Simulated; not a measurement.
# C: energy landscapes, part 2 of 3

The task, for C: freeze in mode 1 at growing amplitude and freeze in mode 8 at growing amplitude.

DFT r2SCAN, scalar-relativistic, plane waves, PAW. Earlier steps stand in the parts before.

**7. x = 0.065 Å**

File input.yaml:

```yaml
crystal:
  lattice:
    - [4.8242129655, 0.0, 0.0]
    - [-2.4121064828, 4.1778909814, 0.0]
    - [0.0, 0.0, 4.1546454513]
  atoms:
    - { symbol: C, position: [0.6666666667, 0.3333333333, 0.183939338] }
    - { symbol: C, position: [0.3333333333, 0.6666666667, 0.183939338] }
    - { symbol: C, position: [0.6666666667, 0.3333333333, 0.816060662] }
    - { symbol: C, position: [0.3333333333, 0.6666666667, 0.816060662] }
    - { symbol: C, position: [0.4865262996, 0.4865262996, 0.3407291585] }
    - { symbol: C, position: [1.0, 0.5134737004, 0.3407291585] }
    - { symbol: C, position: [0.5134737004, 0.0, 0.3407291585] }
    - { symbol: C, position: [0.4865262996, 0.4865262996, 0.6592708415] }
    - { symbol: C, position: [0.5134737004, 0.0, 0.6592708415] }
    - { symbol: C, position: [1.0, 0.5134737004, 0.6592708415] }
basis:
  ecutwfc: 500
kpoints:
  mp_grid: { grid: [12, 12, 10] }
hamiltonian:
  xc: r2scan
scf:
  occupations: { method: gaussian, width: 0.15 }
output:
  forces: true
  stress: true
  eigenvalues: true
```

On the command line:

```console
$ dft run input.yaml --threads 2 --pin off --max-ram 5120MiB --backend cpu --events-out ev --progress --plain --runs-dir out
```

Log, cut to the lines that bear on the results:

```text
[...]
SCF converged after 9 iterations
Free energy (F): -2510.728902 eV
[...]
E sigma→0 (E₀):  -2510.727079 eV
Entropy (-TS):   -0.003647 eV (-0.365 meV/atom)
Fermi energy:    8.026264 eV
[...]
--- Forces (eV/Å), atoms counted from 1 ---
  atom   1  C      0.00000000     0.00000000     0.03919311
  atom   2  C     -0.00000000    -0.00000000     0.03919311
  atom   3  C      0.00000000     0.00000000    -0.03919311
[...]
  atom   5  C     -0.07336555    -0.12707286    -0.03837313
  atom   6  C     -0.07336555     0.12707286    -0.03837313
  atom   7  C      0.14673110     0.00000000    -0.03837313
  atom   8  C     -0.07336555    -0.12707286     0.03837313
[...]
--- Stress (GPa, compression-positive) ---
       -0.843490      -0.000000       0.000000
       -0.000000      -0.843490       0.000000
        0.000000       0.000000      -0.121705
  P = ⅓ Tr σ = -0.6029 GPa (-6.029 kbar)
--- Band table (eV; the first three rows and the last of 114) ---
[...]
```

Wall time 33 s (2 threads of Arm Neoverse V2, shared host); peak memory 0.62 GiB.

**8. At x = 0.228 Å**

File input.yaml:

```yaml
crystal:
  lattice:
    - [4.8242129655, 0.0, 0.0]
    - [-2.4121064828, 4.1778909814, 0.0]
    - [0.0, 0.0, 4.1546454513]
  atoms:
    - { symbol: C, position: [0.6666666667, 0.3333333333, 0.183939338] }
    - { symbol: C, position: [0.3333333333, 0.6666666667, 0.183939338] }
    - { symbol: C, position: [0.6666666667, 0.3333333333, 0.816060662] }
    - { symbol: C, position: [0.3333333333, 0.6666666667, 0.816060662] }
    - { symbol: C, position: [0.4528420487, 0.4528420487, 0.3407291585] }
    - { symbol: C, position: [1.0, 0.5471579513, 0.3407291585] }
    - { symbol: C, position: [0.5471579513, 0.0, 0.3407291585] }
    - { symbol: C, position: [0.4528420487, 0.4528420487, 0.6592708415] }
    - { symbol: C, position: [0.5471579513, 0.0, 0.6592708415] }
    - { symbol: C, position: [1.0, 0.5471579513, 0.6592708415] }
basis:
  ecutwfc: 500
kpoints:
  mp_grid: { grid: [12, 12, 10] }
hamiltonian:
  xc: r2scan
scf:
  occupations: { method: gaussian, width: 0.15 }
output:
  forces: true
  stress: true
  eigenvalues: true
```

On the command line:

```console
$ dft run input.yaml --threads 2 --pin off --max-ram 5120MiB --backend cpu --events-out ev --progress --plain --runs-dir out
```

Log, cut to the lines that bear on the results:

```text
[...]
SCF converged after 7 iterations
Free energy (F): -2510.792352 eV
[...]
E sigma→0 (E₀):  -2510.792352 eV
Entropy (-TS):   -0.000001 eV (-0.000 meV/atom)
Fermi energy:    7.386621 eV
[...]
--- Forces (eV/Å), atoms counted from 1 ---
  atom   1  C      0.00000000     0.00000000     0.36505473
  atom   2  C     -0.00000000    -0.00000000     0.36505473
  atom   3  C      0.00000000     0.00000000    -0.36505473
[...]
  atom   5  C      0.09233404     0.15992724    -0.48715703
  atom   6  C      0.09233404    -0.15992724    -0.48715703
  atom   7  C     -0.18466808    -0.00000000    -0.48715703
  atom   8  C      0.09233404     0.15992724     0.48715703
[...]
--- Stress (GPa, compression-positive) ---
       -9.413692      -0.000000       0.000000
       -0.000000      -9.413692       0.000000
        0.000000       0.000000      -0.311420
  P = ⅓ Tr σ = -6.3796 GPa (-63.796 kbar)
--- Band table (eV; the first three rows and the last of 114) ---
[...]
```

It took 29 s on 2 threads of Arm Neoverse V2, shared host; peak memory 0.62 GiB.

**9. At x = 0.163 Å**

File input.yaml:

```yaml
crystal:
  lattice:
    - [4.8242129655, 0.0, 0.0]
    - [-2.4121064828, 4.1778909814, 0.0]
    - [0.0, 0.0, 4.1546454513]
  atoms:
    - { symbol: C, position: [0.6666666667, 0.3333333333, 0.183939338] }
    - { symbol: C, position: [0.3333333333, 0.6666666667, 0.183939338] }
    - { symbol: C, position: [0.6666666667, 0.3333333333, 0.816060662] }
    - { symbol: C, position: [0.3333333333, 0.6666666667, 0.816060662] }
    - { symbol: C, position: [0.4663157491, 0.4663157491, 0.3407291585] }
    - { symbol: C, position: [1.0, 0.5336842509, 0.3407291585] }
    - { symbol: C, position: [0.5336842509, 0.0, 0.3407291585] }
    - { symbol: C, position: [0.4663157491, 0.4663157491, 0.6592708415] }
    - { symbol: C, position: [0.5336842509, 0.0, 0.6592708415] }
    - { symbol: C, position: [1.0, 0.5336842509, 0.6592708415] }
basis:
  ecutwfc: 500
kpoints:
  mp_grid: { grid: [12, 12, 10] }
hamiltonian:
  xc: r2scan
scf:
  occupations: { method: gaussian, width: 0.15 }
output:
  forces: true
  stress: true
  eigenvalues: true
```

On the command line:

```console
$ dft run input.yaml --threads 2 --pin off --max-ram 5120MiB --backend cpu --events-out ev --progress --plain --runs-dir out
```

Log, cut to the lines that bear on the results:

```text
Warning: RAYON_NUM_THREADS=2 ignored (pool sized by the plan → 2); use --threads N
[...]
[... 3 set-up lines as earlier in the session ...]
[...]
Crystal: 10 atoms, lattice volume = 83.737 Å³
Basis set: ecut = 500 eV, 2145 PW (Γ), exchange–correlation on 144×144×128 points (64 copies of the dense FFT grid, shifted against one another)
[...]
  atom   5  C     -0.03287248    -0.05693680    -0.27082318
  atom   6  C     -0.03287248     0.05693680    -0.27082318
  atom   7  C      0.06574495     0.00000000    -0.27082318
  atom   8  C     -0.03287248    -0.05693680     0.27082318
[...]
--- Stress (GPa, compression-positive) ---
       -5.156382      -0.000000       0.000000
       -0.000000      -5.156382       0.000000
        0.000000       0.000000      -0.242739
  P = ⅓ Tr σ = -3.5185 GPa (-35.185 kbar)
--- Band table (eV; the first three rows and the last of 114) ---
[...]
```

Wall time 29 s (2 threads of Arm Neoverse V2, shared host); peak memory 0.61 GiB.

**10. At x = 0.098 Å**

File input.yaml:

```yaml
crystal:
  lattice:
    - [4.8242129655, 0.0, 0.0]
    - [-2.4121064828, 4.1778909814, 0.0]
    - [0.0, 0.0, 4.1546454513]
  atoms:
    - { symbol: C, position: [0.6666666667, 0.3333333333, 0.183939338] }
    - { symbol: C, position: [0.3333333333, 0.6666666667, 0.183939338] }
    - { symbol: C, position: [0.6666666667, 0.3333333333, 0.816060662] }
    - { symbol: C, position: [0.3333333333, 0.6666666667, 0.816060662] }
    - { symbol: C, position: [0.4797894495, 0.4797894495, 0.3407291585] }
    - { symbol: C, position: [1.0, 0.5202105505, 0.3407291585] }
    - { symbol: C, position: [0.5202105505, 0.0, 0.3407291585] }
    - { symbol: C, position: [0.4797894495, 0.4797894495, 0.6592708415] }
    - { symbol: C, position: [0.5202105505, 0.0, 0.6592708415] }
    - { symbol: C, position: [1.0, 0.5202105505, 0.6592708415] }
basis:
  ecutwfc: 500
kpoints:
  mp_grid: { grid: [12, 12, 10] }
hamiltonian:
  xc: r2scan
scf:
  occupations: { method: gaussian, width: 0.15 }
output:
  forces: true
  stress: true
  eigenvalues: true
```

On the command line:

```console
$ dft run input.yaml --threads 2 --pin off --max-ram 5120MiB --backend cpu --events-out ev --progress --plain --runs-dir out
```

Log, cut to the lines that bear on the results:

```text
[...]
SCF converged after 9 iterations
Free energy (F): -2510.760289 eV
[...]
E sigma→0 (E₀):  -2510.759454 eV
Entropy (-TS):   -0.001670 eV (-0.167 meV/atom)
Fermi energy:    7.911522 eV
[...]
--- Forces (eV/Å), atoms counted from 1 ---
  atom   1  C      0.00000000     0.00000000     0.08633273
  atom   2  C      0.00000000    -0.00000000     0.08633273
  atom   3  C      0.00000000     0.00000000    -0.08633273
[...]
  atom   5  C     -0.08355465    -0.14472090    -0.08736408
  atom   6  C     -0.08355465     0.14472090    -0.08736408
  atom   7  C      0.16710930     0.00000000    -0.08736408
  atom   8  C     -0.08355465    -0.14472090     0.08736408
[...]
--- Stress (GPa, compression-positive) ---
       -1.900808       0.000000       0.000000
        0.000000      -1.900808       0.000000
        0.000000       0.000000      -0.226015
  P = ⅓ Tr σ = -1.3425 GPa (-13.425 kbar)
--- Band table (eV; the first three rows and the last of 114) ---
[...]
```

It took 33 s on 2 threads of Arm Neoverse V2, shared host; peak memory 0.62 GiB.

**11. x = 0.033 Å**

File input.yaml:

```yaml
crystal:
  lattice:
    - [4.8242129655, 0.0, 0.0]
    - [-2.4121064828, 4.1778909814, 0.0]
    - [0.0, 0.0, 4.1546454513]
  atoms:
    - { symbol: C, position: [0.6666666667, 0.3333333333, 0.183939338] }
    - { symbol: C, position: [0.3333333333, 0.6666666667, 0.183939338] }
    - { symbol: C, position: [0.6666666667, 0.3333333333, 0.816060662] }
    - { symbol: C, position: [0.3333333333, 0.6666666667, 0.816060662] }
    - { symbol: C, position: [0.4932631498, 0.4932631498, 0.3407291585] }
    - { symbol: C, position: [1.0, 0.5067368502, 0.3407291585] }
    - { symbol: C, position: [0.5067368502, 0.0, 0.3407291585] }
    - { symbol: C, position: [0.4932631498, 0.4932631498, 0.6592708415] }
    - { symbol: C, position: [0.5067368502, 0.0, 0.6592708415] }
    - { symbol: C, position: [1.0, 0.5067368502, 0.6592708415] }
basis:
  ecutwfc: 500
kpoints:
  mp_grid: { grid: [12, 12, 10] }
hamiltonian:
  xc: r2scan
scf:
  occupations: { method: gaussian, width: 0.15 }
output:
  forces: true
  stress: true
  eigenvalues: true
  write_density: true
  write_potential: true
  elf: true
  volumetric_format: npy
```

On the command line:

```console
$ dft run input.yaml --threads 2 --pin off --max-ram 5120MiB --backend cpu --events-out ev --progress --plain --runs-dir out
```

Log:

```text
Warning: RAYON_NUM_THREADS=2 ignored (pool sized by the plan → 2); use --threads N
[... 9 set-up lines as earlier in the session ...]
Crystal: 10 atoms, lattice volume = 83.737 Å³
Basis set: ecut = 500 eV, 2145 PW (Γ), exchange–correlation on 144×144×128 points (64 copies of the dense FFT grid, shifted against one another)
Bands: 30, of which v1, the nominal top of the filled ones, is band 20 counted from 1 (19 counted from 0)
[... 2 set-up lines as earlier in the session ...]
k-points: 114 of 1440 (time reversal used)
[... 7 set-up lines as earlier in the session ...]
SCF iter   1: F=—  HF=-2510.596608 eV  |F-HF|=—  |Δ(HF+E_count)|=         —  Δρ=1.90e-2  dr2=4.02e-1  dr2_τ=1.99e0  ethr=1.77e-3  ⟨swp⟩=5.9  Hψ=16399  notcnv=0  defer=42
preconditioner: auto → Kerker (q_TF=auto, 2.412 Å⁻¹)  [metal: Δε(μ)=0.064 eV  Ē_g=15.828 eV  σ=0.150 eV  W_gap=0.23  n_scr=20 (ndim 8)  ℏωp=25.7 eV  f_vac=0.109  D(μ)=0.23/eV (n_scr^D=0)]
SCF iter   2: F=—  HF=-2510.728956 eV  |F-HF|=—  |Δ(HF+E_count)|=   1.32e-1  Δρ=1.08e-2  dr2=1.25e-1  dr2_τ=3.34e-3  ethr=1.00e-3  ⟨swp⟩=2.6  Hψ=6610  notcnv=0  defer=426
SCF iter   3: F=—  HF=-2510.704430 eV  |F-HF|=—  |Δ(HF+E_count)|=   2.45e-2  Δρ=2.37e-3  dr2=1.14e-2  dr2_τ=3.55e-4  ethr=3.11e-4  ⟨swp⟩=2.1  Hψ=4492  notcnv=0  defer=426
SCF iter   4: F=—  HF=-2510.704517 eV  |F-HF|=—  |Δ(HF+E_count)|=   8.62e-5  Δρ=1.04e-3  dr2=2.27e-3  dr2_τ=2.53e-5  ethr=2.84e-5  ⟨swp⟩=2.6  Hψ=5102  notcnv=0  defer=426
SCF iter   5: F=—  HF=-2510.705525 eV  |F-HF|=—  |Δ(HF+E_count)|=   1.01e-3  Δρ=3.26e-4  dr2=1.90e-4  dr2_τ=3.66e-6  ethr=5.68e-6  ⟨swp⟩=2.7  Hψ=4959  notcnv=0  defer=426
SCF iter   6: F=—  HF=-2510.705804 eV  |F-HF|=—  |Δ(HF+E_count)|=   2.79e-4  Δρ=9.70e-5  dr2=1.45e-5  dr2_τ=2.85e-7  ethr=4.74e-7  ⟨swp⟩=2.1  Hψ=4835  notcnv=0  defer=426
SCF iter   7: F=—  HF=-2510.705830 eV  |F-HF|=—  |Δ(HF+E_count)|=   2.59e-5  Δρ=3.05e-5  dr2=1.55e-6  dr2_τ=2.29e-8  ethr=3.63e-8  ⟨swp⟩=2.1  Hψ=5419  notcnv=0  defer=426
SCF iter   8: F=—  HF=-2510.705831 eV  |F-HF|=—  |Δ(HF+E_count)|=   1.10e-6  Δρ=9.65e-6  dr2=1.76e-7  dr2_τ=2.15e-9  ethr=3.88e-9  ⟨swp⟩=2.1  Hψ=4932  notcnv=0  defer=426
SCF iter   9: F=-2510.705831 eV  HF=-2510.705831 eV  |F-HF|=2.02e-8  |Δ(HF+E_count)|=   1.73e-7  Δρ=3.03e-6  dr2=1.11e-8  dr2_τ=6.05e-10  ethr=2.50e-10  ⟨swp⟩=15.3  Hψ=25770  notcnv=0
SCF 1 converged in 9 iterations: F = -2510.705831 eV  dr2 = 1.11e-8
SCF converged after 9 iterations
Free energy (F): -2510.705831 eV
Harris-Foulkes:  -2510.705831 eV  (|F-HF|=2.02e-8)
Internal energy: -2510.700411 eV  (E = F + TS)
E sigma→0 (E₀):  -2510.703121 eV
Entropy (-TS):   -0.005420 eV (-0.542 meV/atom)
Fermi energy:    8.106232 eV
--- Per-component energies (eV) ---
  E_band       = -68.451225
  E_kinetic    = 909.048572
  E_local      = -1634.922666  (includes V_loc(G=0)·N_el)
  E_nonlocal   = 266.304255
  E_hartree    = 537.517846
  E_xc         = -472.409373
  E_vxc        = -653.726844  (∫ρ·V_xc dr)
  E_paw        = -1007.499615  (= ΣΔE_a)
  E_vpaw       = -65.948844  (= ΣTr[D̂ρ^β])
  E_aug_tail   = 0.000043  (compensation charges beyond the density's cutoff)
  E_vtau       = 35.759311  (kinetic-family band-sum trace: ∫τ·v_τ [+ j·A + Jᵃ·Aᵃ] dr)
  E_ewald      = -1108.491736
  E_core_change = -0.247737  (= ΣΔE_core)
  E_smearing   = -0.005420  (= −TS)
  E_closure    = 0.000000  (closes the sum)
  Σ components = -2510.705831   (vs F -2510.705831, Δ=0.00e0)
--- Forces (eV/Å), atoms counted from 1 ---
  atom   1  C     -0.00000000     0.00000000     0.00786520
  atom   2  C     -0.00000000    -0.00000000     0.00786520
  atom   3  C     -0.00000000     0.00000000    -0.00786520
  atom   4  C     -0.00000000    -0.00000000    -0.00786520
  atom   5  C     -0.04214031    -0.07298916    -0.02274948
  atom   6  C     -0.04214031     0.07298916    -0.02274948
  atom   7  C      0.08428062     0.00000000    -0.02274948
  atom   8  C     -0.04214031    -0.07298916     0.02274948
  atom   9  C      0.08428062     0.00000000     0.02274948
  atom  10  C     -0.04214031     0.07298916     0.02274948
  max |Σ_I F_I| component: 1.53e-16 eV/Å
--- Stress (GPa, compression-positive) ---
       -0.244385       0.000000       0.000000
       -0.000000      -0.244385       0.000000
        0.000000       0.000000       0.040993
  P = ⅓ Tr σ = -0.1493 GPa (-1.493 kbar)
--- Band table (eV; the first three rows and the last of 114) ---
  k-point 0: bands = ["-13.7632", "-9.4598", "-7.8825", "-7.8825", "-7.4929", "-6.2940", "-4.0078", "-1.7389", "-1.4144", "-1.4144", "-1.3932", "-1.3932", "-0.2958", "-0.2958", "3.6195", "3.6195", "5.0867", "5.5428", "5.5428", "8.0099", "9.7874", "12.0465", "12.0465", "12.8382", "12.8382", "14.6614", "15.2656", "16.3119", "16.6763", "16.6763"]
  k-point 1: bands = ["-13.7008", "-9.3917", "-8.2320", "-7.8437", "-7.8437", "-5.4515", "-4.4801", "-1.9107", "-1.9107", "-1.3453", "-1.3453", "-1.2253", "0.2508", "0.2508", "3.3882", "3.3882", "4.8411", "5.6119", "5.6119", "8.0258", "9.8541", "11.9135", "11.9135", "13.1912", "13.1912", "14.4937", "15.1037", "16.3384", "16.6565", "16.6565"]
  k-point 2: bands = ["-13.5169", "-9.2496", "-9.1880", "-7.7354", "-7.7354", "-5.3545", "-4.1254", "-2.6703", "-2.6703", "-1.1478", "-1.1478", "-0.2509", "1.0909", "1.0909", "2.8234", "2.8234", "4.1450", "5.7610", "5.7610", "8.0690", "10.0558", "11.6030", "11.6030", "13.9417", "14.1359", "14.1359", "14.8514", "16.3802", "16.5663", "16.5663"]
  k-point 113: bands = ["-11.3075", "-11.3075", "-9.9915", "-9.9915", "-7.6451", "-4.3440", "-2.7486", "-2.7486", "-0.9771", "-0.9771", "1.3633", "1.3633", "1.4746", "1.4746", "1.5506", "1.8906", "2.4968", "4.2471", "5.9961", "5.9961", "7.9644", "11.0619", "11.0619", "15.1960", "15.1960", "16.2495", "16.7016", "16.8406", "16.8406", "16.9536"]
```

Wall time 44 s (2 threads of Arm Neoverse V2, shared host); peak memory 0.63 GiB.

Density in a lattice plane of the grid's cell (edges 4.82 and 4.15 Å, at 0.493 of the third edge), which holds C.

Values in e/Å³, 10 rows by 12 columns:
```
0.30 0.33 0.44 0.52 0.46 0.35 0.31 0.38 0.53 0.62 0.51 0.36
1.06 0.95 0.79 0.75 0.86 1.04 1.09 1.03 0.92 0.88 0.96 1.08
1.71 1.51 0.85 0.63 0.97 1.64 1.76 1.58 0.94 0.72 1.05 1.70
2.13 1.41 0.54 0.32 0.66 1.57 2.08 1.41 0.57 0.34 0.66 1.55
2.38 1.32 0.40 0.20 0.50 1.53 2.31 1.32 0.41 0.20 0.48 1.49
2.13 1.41 0.54 0.32 0.66 1.57 2.08 1.41 0.57 0.34 0.66 1.55
1.71 1.51 0.85 0.63 0.97 1.64 1.76 1.58 0.94 0.72 1.05 1.70
1.06 0.95 0.79 0.75 0.86 1.04 1.09 1.03 0.92 0.88 0.96 1.08
0.30 0.33 0.44 0.52 0.46 0.35 0.31 0.38 0.53 0.62 0.51 0.36
0.12 0.16 0.29 0.39 0.30 0.17 0.13 0.19 0.36 0.47 0.34 0.18
```
Columns run along the first of these edges and rows up along the second, over one cell in 12 and 10 even steps from the bottom left corner. Atoms in the plane (fractional): C at (0.49, 0.34), C at (0.00, 0.34), C at (0.49, 0.66), C at (0.00, 0.66).

ELF in the same plane.

Values, 10 rows by 12 columns:
```
0.30 0.38 0.46 0.47 0.47 0.39 0.32 0.42 0.50 0.51 0.51 0.41
0.62 0.79 0.75 0.59 0.79 0.79 0.66 0.82 0.77 0.60 0.81 0.82
0.12 0.65 0.73 0.53 0.77 0.56 0.16 0.66 0.76 0.57 0.80 0.61
0.35 0.57 0.43 0.18 0.48 0.51 0.34 0.55 0.44 0.20 0.48 0.50
0.90 0.81 0.33 0.06 0.40 0.81 0.89 0.77 0.31 0.05 0.36 0.80
0.35 0.57 0.43 0.18 0.48 0.51 0.34 0.55 0.44 0.20 0.48 0.50
0.12 0.65 0.73 0.53 0.77 0.56 0.16 0.66 0.76 0.57 0.80 0.61
0.62 0.79 0.75 0.59 0.79 0.79 0.66 0.82 0.77 0.60 0.81 0.82
0.30 0.38 0.46 0.47 0.47 0.39 0.32 0.42 0.50 0.51 0.51 0.41
0.03 0.08 0.32 0.48 0.30 0.08 0.03 0.11 0.40 0.56 0.35 0.08
```
Columns run along the first of these edges and rows up along the second, over one cell in 12 and 10 even steps from the bottom left corner. Atoms in the plane (fractional): C at (0.49, 0.34), C at (0.00, 0.34), C at (0.49, 0.66), C at (0.00, 0.66).

Both are smooth fields of the valence electrons: close to the nuclei they are not physical.

The highest ELF values outside the cores: 0.94 on the C–C line, 0.8 Å from C; 0.91 beside C, off the lines to its neighbours, 0.8 Å from C.

**12. The scan collected**

All points in order; energies are free energies above the reference cell:

| x (Å) | ΔE (meV/cell) | force along the mode (eV/Å) | pressure (GPa) | gap on the mesh (eV) |
| --- | --- | --- | --- | --- |
| -0.260 | -42.9 | 2.121 | -8.0 | 0.80 |
| -0.130 | -93.4 | -0.831 | -2.3 | 0.27 |
| 0.000 | 0.0 | 0.000 | 0.0 | 0.00 |
| 0.033 | -8.4 | 0.506 | -0.1 | 0.00 |
| 0.065 | -31.5 | 0.880 | -0.6 | 0.00 |
| 0.098 | -62.8 | 1.003 | -1.3 | 0.06 |
| 0.163 | -114.0 | 0.394 | -3.5 | 0.49 |
| 0.195 | -116.7 | -0.262 | -4.9 | 0.71 |
| 0.228 | -94.9 | -1.108 | -6.4 | 0.79 |

Not run, since symmetry makes them alike: 0.260 repeats -0.260, -0.195 repeats 0.195, 0.130 repeats -0.130, -0.065 repeats 0.065. Energy, pressure and gap are the same there.


**13. Setting up freezing in a mode**

Mode 8 of the phonon run on this cell, counted from the lowest, is frozen in: each atom moves by x times its row below, so x is the largest displacement.

```
atom      ux      uy     uz
  C1   0.005  -0.457  0.000
  C2   0.005  -0.457  0.000
  C3   0.005  -0.457  0.000
  C4   0.005  -0.457  0.000
  C5   0.700   0.700  0.000
  C6  -0.698   0.717  0.000
  C7  -0.013  -0.502  0.000
  C8   0.700   0.700  0.000
  C9  -0.013  -0.502  0.000
 C10  -0.698   0.717  0.000
```

(Continued in part 3 of 3.)
